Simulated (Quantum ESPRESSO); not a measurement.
The system is ZrB.

```
CELL_PARAMETERS angstrom
0.00000 2.32500 2.32500
2.32500 0.00000 2.32500
2.32500 2.32500 0.00000
ATOMIC_POSITIONS crystal
Zr 0.00000 0.00000 0.00000
B 0.50000 0.50000 0.50000
```

- Program: Quantum ESPRESSO 7.5
- Task: phonons
- Functional: PW91
- Potentials or basis: SPMS 1.0 PBE
- Cutoff: 925 eV
- Density cutoff: 3701 eV
- k mesh: 10 × 10 × 10
- Occupations: gaussian, width 0.272 eV
- Spin: no spin polarisation
- Mixing beta: 0.5
- Most SCF iterations: 120
- SCF threshold: 4e-10 Ry

At Γ the optical frequencies are 530 530 530 cm⁻¹, at a pressure of 35.3 GPa.

Task: How do the modes respond when the cell is scaled evenly, at fixed shape?

Result: The highest mode has a Grüneisen parameter of 1.22 and moves by +2.3 cm⁻¹ per GPa. None of the listed modes softens on compression. The pressures give a bulk modulus of about 284 GPa.

Frequencies at 99 % and 101 % of the volume (pressures 38.2 and 32.5 GPa), ions relaxed:
| mode | 99 % (cm⁻¹) | 101 % (cm⁻¹) | Grüneisen parameter |
| --- | --- | --- | --- |
| 4 | 536.1 | 523.1 | 1.22 |
| 5 | 536.1 | 523.1 | 1.22 |
| 6 | 536.1 | 523.1 | 1.22 |

Modes are matched by their order; those that don't vary smoothly over the three volumes are left out.

Caveat: the potentials were made for another functional, which shifts forces and pressure; the cell is more than 3 GPa from zero pressure, which shifts response properties; the pressure on the cell as given is tens of GPa.

The PW91 phonon run behind this took 13 min on one thread of Arm Neoverse V1. The host was shared with other jobs, which can slow a run.
